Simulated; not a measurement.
# MgAsH2 (doublet): PBE, BLYP, r2SCAN, B97M-V, PBE0, B3LYP, wB97M-V, B2PLYP over vertical spin and charge gaps, def2-QZVPP, part 2 of 3

Gaussian basis; def2-QZVPP, all electrons in the functionals, frozen cores in the correlation of double hybrids and RPA. Earlier steps stand in the parts before.

## (14) B97M-V, charge 0, doublet

The input, in.yaml:

```yaml
crystal:
  periodic: [false, false, false]
  atoms:
    - {symbol: As, position_ang: [-0.034465, 0.000000, 0.627990]}
    - {symbol: Mg, position_ang: [0.020322, -0.000001, -1.981800]}
    - {symbol: H, position_ang: [1.035888, -1.090528, 0.554427]}
    - {symbol: H, position_ang: [1.035885, 1.090531, 0.554426]}
basis:
  gaussian: {orbitals: "def2-QZVPP.json"}
magnetization: {spin_polarized: true, initial_magnetization: 1}
hamiltonian: {xc: {name: B97M-V}}
```

Started as:

```
dft run in.yaml --threads 1 --pin off --events-out ev --progress --plain --max-ram 2393MiB
```

Log (excerpt; [...] marks lines left out):

```text
Functional definition: B97M-V
  name "B97M-V"
  cite "Mardirossian & Head-Gordon, J. Chem. Phys. 142, 074111 (2015) doi:10.1063/1.4907719"
  cite "Becke, J. Chem. Phys. 107, 8554 (1997) doi:10.1063/1.475007"
  cite "Vydrov & Van Voorhis, J. Chem. Phys. 133, 244103 (2010) doi:10.1063/1.3521275"
  # Of w^i u^j: cxij and so on, Table III.
[...]
  gx(w, u) = cx00 + cx01*u + cx02*u^2 + (cx10 + cx11*u)*w
[...]
  gos(w, u) = cos00 + cos01*u + cos03*u^3 + cos10*w + cos32*w^3*u^2
[...]
      + integral(e_c_pw_mod_opposite_spin*gos(b97_w_opposite, b97_u_opposite)) + vv10(b, c)
991 factors; their error is unknown
[...]
mean field -66306.92853649 eV, -2436.7346792658 hartree, gradient 7.1e-5 eV, S^2 0.753440; 0 other end points of the search recorded, 0 dependent functions left out
reference -66306.92860186 eV, -2436.7346816678 hartree; 24, 23 occupied and 188, 189 virtual orbitals, 991 factors
Total energy: -66306.92860186 eV, -2436.7346816678 hartree
```

It took 26 s on 1 thread of Arm Neoverse V2, shared host; peak memory 0.41 GiB.

From the report: ⟨S²⟩ of the determinant 0.753 (pure doublet: 0.75).

## (15) B97M-V, charge 0, quartet

in.yaml: that of step 14 with these lines changed.

```diff
@@ -9,3 +9,3 @@
   gaussian: {orbitals: "def2-QZVPP.json"}
-magnetization: {spin_polarized: true, initial_magnetization: 1}
+magnetization: {spin_polarized: true, initial_magnetization: 3}
 hamiltonian: {xc: {name: B97M-V}}
```

Same command.

Log (excerpt; [...] marks lines left out):

```text
Functional definition: B97M-V
  name "B97M-V"
  cite "Mardirossian & Head-Gordon, J. Chem. Phys. 142, 074111 (2015) doi:10.1063/1.4907719"
  cite "Becke, J. Chem. Phys. 107, 8554 (1997) doi:10.1063/1.475007"
  cite "Vydrov & Van Voorhis, J. Chem. Phys. 133, 244103 (2010) doi:10.1063/1.3521275"
  # Of w^i u^j: cxij and so on, Table III.
[...]
  gx(w, u) = cx00 + cx01*u + cx02*u^2 + (cx10 + cx11*u)*w
[...]
  gos(w, u) = cos00 + cos01*u + cos03*u^3 + cos10*w + cos32*w^3*u^2
[...]
      + integral(e_c_pw_mod_opposite_spin*gos(b97_w_opposite, b97_u_opposite)) + vv10(b, c)
991 factors; their error is unknown
[...]
mean field -66302.80049563 eV, -2436.5829765620 hartree, gradient 5.5e-6 eV, S^2 3.755998; 6 other end points of the search recorded, 0 dependent functions left out
reference -66302.80056697 eV, -2436.5829791840 hartree; 25, 22 occupied and 187, 190 virtual orbitals, 991 factors
Total energy: -66302.80056697 eV, -2436.5829791840 hartree
```

It took 1.8 min on 1 thread of Arm Neoverse V2, shared host; peak memory 0.68 GiB.

From the report: ⟨S²⟩ of the determinant 3.756 (pure quartet: 3.75).

From charge 0, doublet: +398.3 kJ/mol.

## (16) B97M-V, charge 1, singlet

in.yaml: that of step 15 with these lines changed.

```diff
@@ -9,3 +9,4 @@
   gaussian: {orbitals: "def2-QZVPP.json"}
-magnetization: {spin_polarized: true, initial_magnetization: 3}
+total_charge: 1
+magnetization: {spin_polarized: true, initial_magnetization: 0}
 hamiltonian: {xc: {name: B97M-V}}
```

The command is unchanged.

Log (excerpt; [...] marks lines left out):

```text
Functional definition: B97M-V
  name "B97M-V"
  cite "Mardirossian & Head-Gordon, J. Chem. Phys. 142, 074111 (2015) doi:10.1063/1.4907719"
  cite "Becke, J. Chem. Phys. 107, 8554 (1997) doi:10.1063/1.475007"
  cite "Vydrov & Van Voorhis, J. Chem. Phys. 133, 244103 (2010) doi:10.1063/1.3521275"
  # Of w^i u^j: cxij and so on, Table III.
[...]
  gx(w, u) = cx00 + cx01*u + cx02*u^2 + (cx10 + cx11*u)*w
[...]
  gos(w, u) = cos00 + cos01*u + cos03*u^3 + cos10*w + cos32*w^3*u^2
[...]
      + integral(e_c_pw_mod_opposite_spin*gos(b97_w_opposite, b97_u_opposite)) + vv10(b, c)
991 factors; their error is unknown
[...]
mean field -66300.28635108 eV, -2436.4905834541 hartree, gradient 3.0e-5 eV, S^2 0.000000; 1 other end points of the search recorded, 0 dependent functions left out
reference -66300.28641193 eV, -2436.4905856903 hartree; 23, 23 occupied and 189, 189 virtual orbitals, 991 factors
Total energy: -66300.28641193 eV, -2436.4905856903 hartree
```

It took 32 s on 1 thread of Arm Neoverse V2, shared host; peak memory 0.41 GiB.

From the report: ⟨S²⟩ of the determinant 0.000 (pure singlet: 0.00).

From charge 0, doublet: +640.9 kJ/mol.

## (17) B97M-V, charge 1, triplet

in.yaml: that of step 16 with these lines changed.

```diff
@@ -10,3 +10,3 @@
 total_charge: 1
-magnetization: {spin_polarized: true, initial_magnetization: 0}
+magnetization: {spin_polarized: true, initial_magnetization: 2}
 hamiltonian: {xc: {name: B97M-V}}
```

Launched as before.

Log (excerpt; [...] marks lines left out):

```text
Functional definition: B97M-V
  name "B97M-V"
  cite "Mardirossian & Head-Gordon, J. Chem. Phys. 142, 074111 (2015) doi:10.1063/1.4907719"
  cite "Becke, J. Chem. Phys. 107, 8554 (1997) doi:10.1063/1.475007"
  cite "Vydrov & Van Voorhis, J. Chem. Phys. 133, 244103 (2010) doi:10.1063/1.3521275"
  # Of w^i u^j: cxij and so on, Table III.
[...]
  gx(w, u) = cx00 + cx01*u + cx02*u^2 + (cx10 + cx11*u)*w
[...]
  gos(w, u) = cos00 + cos01*u + cos03*u^3 + cos10*w + cos32*w^3*u^2
[...]
      + integral(e_c_pw_mod_opposite_spin*gos(b97_w_opposite, b97_u_opposite)) + vv10(b, c)
991 factors; their error is unknown
[...]
mean field -66298.35319374 eV, -2436.4195412320 hartree, gradient 2.6e-5 eV, S^2 2.006256; 2 other end points of the search recorded, 0 dependent functions left out
reference -66298.35326759 eV, -2436.4195439462 hartree; 24, 22 occupied and 188, 190 virtual orbitals, 991 factors
Total energy: -66298.35326759 eV, -2436.4195439462 hartree
```

Run time: 61 s. Hardware: 1 thread of Arm Neoverse V2, shared host; peak memory 0.6 GiB.

From the report: ⟨S²⟩ of the determinant 2.006 (pure triplet: 2.00).

From charge 0, doublet: +827.4 kJ/mol.

## (18) PBE0, charge 0, doublet

in.yaml: that of step 17 with these lines changed.

```diff
@@ -9,4 +9,4 @@
   gaussian: {orbitals: "def2-QZVPP.json"}
-total_charge: 1
-magnetization: {spin_polarized: true, initial_magnetization: 2}
-hamiltonian: {xc: {name: B97M-V}}
+magnetization: {spin_polarized: true, initial_magnetization: 1}
+hamiltonian: {xc: {name: PBE0}}
+output: {orbitals: {seedname: orbitals}}
```

The command is unchanged.

Log (excerpt; [...] marks lines left out):

```text
Functional definition: PBE0
  name "PBE0"
  cite "Adamo & Barone, J. Chem. Phys. 110, 6158 (1999) doi:10.1063/1.478522"
  cite "Perdew, Burke & Ernzerhof, Phys. Rev. Lett. 77, 3865 (1996) doi:10.1103/PhysRevLett.77.3865"
  parent pbe
[...]
1060 factors; their error is unknown
[...]
mean field -66309.19810248 eV, -2436.8180842773 hartree, gradient 2.9e-5 eV, S^2 0.755856; 0 other end points of the search recorded, 0 dependent functions left out
reference -66309.19813692 eV, -2436.8180855431 hartree; 24, 23 occupied and 188, 189 virtual orbitals, 1060 factors
Total energy: -66309.19813692 eV, -2436.8180855431 hartree
```

It took 11 s on 1 thread of Arm Neoverse V2, shared host; peak memory 0.53 GiB.

From the report: ⟨S²⟩ of the determinant 0.756 (pure doublet: 0.75).

## (19) PBE0, charge 0, quartet

in.yaml: that of step 18 with these lines changed.

```diff
@@ -9,3 +9,3 @@
   gaussian: {orbitals: "def2-QZVPP.json"}
-magnetization: {spin_polarized: true, initial_magnetization: 1}
+magnetization: {spin_polarized: true, initial_magnetization: 3}
 hamiltonian: {xc: {name: PBE0}}
```

Launched as before.

Log (excerpt; [...] marks lines left out):

```text
Functional definition: PBE0
  name "PBE0"
  cite "Adamo & Barone, J. Chem. Phys. 110, 6158 (1999) doi:10.1063/1.478522"
  cite "Perdew, Burke & Ernzerhof, Phys. Rev. Lett. 77, 3865 (1996) doi:10.1103/PhysRevLett.77.3865"
  parent pbe
[...]
1060 factors; their error is unknown
[...]
mean field -66305.23928875 eV, -2436.6726005560 hartree, gradient 3.4e-6 eV, S^2 3.755243; 6 other end points of the search recorded, 0 dependent functions left out
reference -66305.23932783 eV, -2436.6726019923 hartree; 25, 22 occupied and 187, 190 virtual orbitals, 1060 factors
Total energy: -66305.23932783 eV, -2436.6726019923 hartree
```

It took 43 s on 1 thread of Arm Neoverse V2, shared host; peak memory 0.77 GiB.

From the report: ⟨S²⟩ of the determinant 3.755 (pure quartet: 3.75).

From charge 0, doublet: +382.0 kJ/mol.

## (20) PBE0, charge 1, singlet

in.yaml: that of step 19 with these lines changed.

```diff
@@ -9,3 +9,4 @@
   gaussian: {orbitals: "def2-QZVPP.json"}
-magnetization: {spin_polarized: true, initial_magnetization: 3}
+total_charge: 1
+magnetization: {spin_polarized: true, initial_magnetization: 0}
 hamiltonian: {xc: {name: PBE0}}
```

The command is unchanged.

Log (excerpt; [...] marks lines left out):

```text
Functional definition: PBE0
  name "PBE0"
  cite "Adamo & Barone, J. Chem. Phys. 110, 6158 (1999) doi:10.1063/1.478522"
  cite "Perdew, Burke & Ernzerhof, Phys. Rev. Lett. 77, 3865 (1996) doi:10.1103/PhysRevLett.77.3865"
  parent pbe
[...]
1060 factors; their error is unknown
[...]
mean field -66302.46567247 eV, -2436.5706720379 hartree, gradient 1.5e-5 eV, S^2 0.000000; 1 other end points of the search recorded, 0 dependent functions left out
reference -66302.46570371 eV, -2436.5706731858 hartree; 23, 23 occupied and 189, 189 virtual orbitals, 1060 factors
Total energy: -66302.46570371 eV, -2436.5706731858 hartree
```

It took 14 s on 1 thread of Arm Neoverse V2, shared host; peak memory 0.53 GiB.

From the report: ⟨S²⟩ of the determinant 0.000 (pure singlet: 0.00).

From charge 0, doublet: +649.6 kJ/mol.

## (21) PBE0, charge 1, triplet

in.yaml: that of step 20 with these lines changed.

```diff
@@ -10,3 +10,3 @@
 total_charge: 1
-magnetization: {spin_polarized: true, initial_magnetization: 0}
+magnetization: {spin_polarized: true, initial_magnetization: 2}
 hamiltonian: {xc: {name: PBE0}}
```

The command is unchanged.

Log (excerpt; [...] marks lines left out):

```text
Functional definition: PBE0
  name "PBE0"
  cite "Adamo & Barone, J. Chem. Phys. 110, 6158 (1999) doi:10.1063/1.478522"
  cite "Perdew, Burke & Ernzerhof, Phys. Rev. Lett. 77, 3865 (1996) doi:10.1103/PhysRevLett.77.3865"
  parent pbe
[...]
1060 factors; their error is unknown
[...]
mean field -66300.60283408 eV, -2436.5022139898 hartree, gradient 1.1e-5 eV, S^2 2.005655; 0 other end points of the search recorded, 0 dependent functions left out
reference -66300.60286993 eV, -2436.5022153074 hartree; 24, 22 occupied and 188, 190 virtual orbitals, 1060 factors
Total energy: -66300.60286993 eV, -2436.5022153074 hartree
```

Run time: 12 s. Hardware: 1 thread of Arm Neoverse V2, shared host; peak memory 0.52 GiB.

From the report: ⟨S²⟩ of the determinant 2.006 (pure triplet: 2.00).

From charge 0, doublet: +829.3 kJ/mol.

## (22) B3LYP, charge 0, doublet

in.yaml: that of step 21 with these lines changed.

```diff
@@ -9,5 +9,3 @@
   gaussian: {orbitals: "def2-QZVPP.json"}
-total_charge: 1
-magnetization: {spin_polarized: true, initial_magnetization: 2}
-hamiltonian: {xc: {name: PBE0}}
-output: {orbitals: {seedname: orbitals}}
+magnetization: {spin_polarized: true, initial_magnetization: 1}
+hamiltonian: {xc: {name: B3LYP}}
```

Launched as before.

Log (excerpt; [...] marks lines left out):

```text
Functional definition: B3LYP
  name "B3LYP"
  cite "Stephens, Devlin, Chabalowski & Frisch, J. Phys. Chem. 98, 11623 (1994) doi:10.1021/j100096a001"
  cite "Becke, Phys. Rev. A 38, 3098 (1988) doi:10.1103/PhysRevA.38.3098"
  cite "Lee, Yang & Parr, Phys. Rev. B 37, 785 (1988) doi:10.1103/PhysRevB.37.785"
  cite "Vosko, Wilk & Nusair, Can. J. Phys. 58, 1200 (1980) doi:10.1139/p80-159"
[...]
1033 factors; their error is unknown
[...]
mean field -66321.36028551 eV, -2437.2650362598 hartree, gradient 7.0e-5 eV, S^2 0.754668; 0 other end points of the search recorded, 0 dependent functions left out
reference -66321.36051132 eV, -2437.2650445584 hartree; 24, 23 occupied and 188, 189 virtual orbitals, 1033 factors
Total energy: -66321.36051132 eV, -2437.2650445584 hartree
```

It took 11 s on 1 thread of Arm Neoverse V2, shared host; peak memory 0.52 GiB.

From the report: ⟨S²⟩ of the determinant 0.755 (pure doublet: 0.75).

## (23) B3LYP, charge 0, quartet

in.yaml: that of step 22 with these lines changed.

```diff
@@ -9,3 +9,3 @@
   gaussian: {orbitals: "def2-QZVPP.json"}
-magnetization: {spin_polarized: true, initial_magnetization: 1}
+magnetization: {spin_polarized: true, initial_magnetization: 3}
 hamiltonian: {xc: {name: B3LYP}}
```

Launched as before.

Log (excerpt; [...] marks lines left out):

```text
Functional definition: B3LYP
  name "B3LYP"
  cite "Stephens, Devlin, Chabalowski & Frisch, J. Phys. Chem. 98, 11623 (1994) doi:10.1021/j100096a001"
  cite "Becke, Phys. Rev. A 38, 3098 (1988) doi:10.1103/PhysRevA.38.3098"
  cite "Lee, Yang & Parr, Phys. Rev. B 37, 785 (1988) doi:10.1103/PhysRevB.37.785"
  cite "Vosko, Wilk & Nusair, Can. J. Phys. 58, 1200 (1980) doi:10.1139/p80-159"
[...]
1033 factors; their error is unknown
[...]
mean field -66317.21858312 eV, -2437.1128315045 hartree, gradient 7.7e-6 eV, S^2 3.753442; 9 other end points of the search recorded, 0 dependent functions left out
reference -66317.21881816 eV, -2437.1128401419 hartree; 25, 22 occupied and 187, 190 virtual orbitals, 1033 factors
Total energy: -66317.21881816 eV, -2437.1128401419 hartree
```

Wall time 57 s (1 thread of Arm Neoverse V2, shared host); peak memory 0.76 GiB.

From the report: ⟨S²⟩ of the determinant 3.753 (pure quartet: 3.75).

From charge 0, doublet: +399.6 kJ/mol.

## (24) B3LYP, charge 1, singlet

in.yaml: that of step 23 with these lines changed.

```diff
@@ -9,3 +9,4 @@
   gaussian: {orbitals: "def2-QZVPP.json"}
-magnetization: {spin_polarized: true, initial_magnetization: 3}
+total_charge: 1
+magnetization: {spin_polarized: true, initial_magnetization: 0}
 hamiltonian: {xc: {name: B3LYP}}
```

The command is unchanged.

Log (excerpt; [...] marks lines left out):

```text
Functional definition: B3LYP
  name "B3LYP"
  cite "Stephens, Devlin, Chabalowski & Frisch, J. Phys. Chem. 98, 11623 (1994) doi:10.1021/j100096a001"
  cite "Becke, Phys. Rev. A 38, 3098 (1988) doi:10.1103/PhysRevA.38.3098"
  cite "Lee, Yang & Parr, Phys. Rev. B 37, 785 (1988) doi:10.1103/PhysRevB.37.785"
  cite "Vosko, Wilk & Nusair, Can. J. Phys. 58, 1200 (1980) doi:10.1139/p80-159"
[...]
1033 factors; their error is unknown
[...]
mean field -66314.64535473 eV, -2437.0182671053 hartree, gradient 4.9e-5 eV, S^2 0.000000; 1 other end points of the search recorded, 0 dependent functions left out
reference -66314.64558121 eV, -2437.0182754284 hartree; 23, 23 occupied and 189, 189 virtual orbitals, 1033 factors
Total energy: -66314.64558121 eV, -2437.0182754284 hartree
```

Wall time 14 s (1 thread of Arm Neoverse V2, shared host); peak memory 0.53 GiB.

From the report: ⟨S²⟩ of the determinant 0.000 (pure singlet: 0.00).

From charge 0, doublet: +647.9 kJ/mol.

## (25) B3LYP, charge 1, triplet

in.yaml: that of step 24 with these lines changed.

```diff
@@ -10,3 +10,3 @@
 total_charge: 1
-magnetization: {spin_polarized: true, initial_magnetization: 0}
+magnetization: {spin_polarized: true, initial_magnetization: 2}
 hamiltonian: {xc: {name: B3LYP}}
```

Launched as before.

Log (excerpt; [...] marks lines left out):

```text
Functional definition: B3LYP
  name "B3LYP"
  cite "Stephens, Devlin, Chabalowski & Frisch, J. Phys. Chem. 98, 11623 (1994) doi:10.1021/j100096a001"
  cite "Becke, Phys. Rev. A 38, 3098 (1988) doi:10.1103/PhysRevA.38.3098"
  cite "Lee, Yang & Parr, Phys. Rev. B 37, 785 (1988) doi:10.1103/PhysRevB.37.785"
  cite "Vosko, Wilk & Nusair, Can. J. Phys. 58, 1200 (1980) doi:10.1139/p80-159"
[...]
1033 factors; their error is unknown
[...]
mean field -66312.67973487 eV, -2436.9460319078 hartree, gradient 4.4e-5 eV, S^2 2.003686; 0 other end points of the search recorded, 0 dependent functions left out
reference -66312.67996576 eV, -2436.9460403930 hartree; 24, 22 occupied and 188, 190 virtual orbitals, 1033 factors
Total energy: -66312.67996576 eV, -2436.9460403930 hartree
```

It took 13 s on 1 thread of Arm Neoverse V2, shared host; peak memory 0.52 GiB.

From the report: ⟨S²⟩ of the determinant 2.004 (pure triplet: 2.00).

From charge 0, doublet: +837.5 kJ/mol.

[end of part 2 of 3]
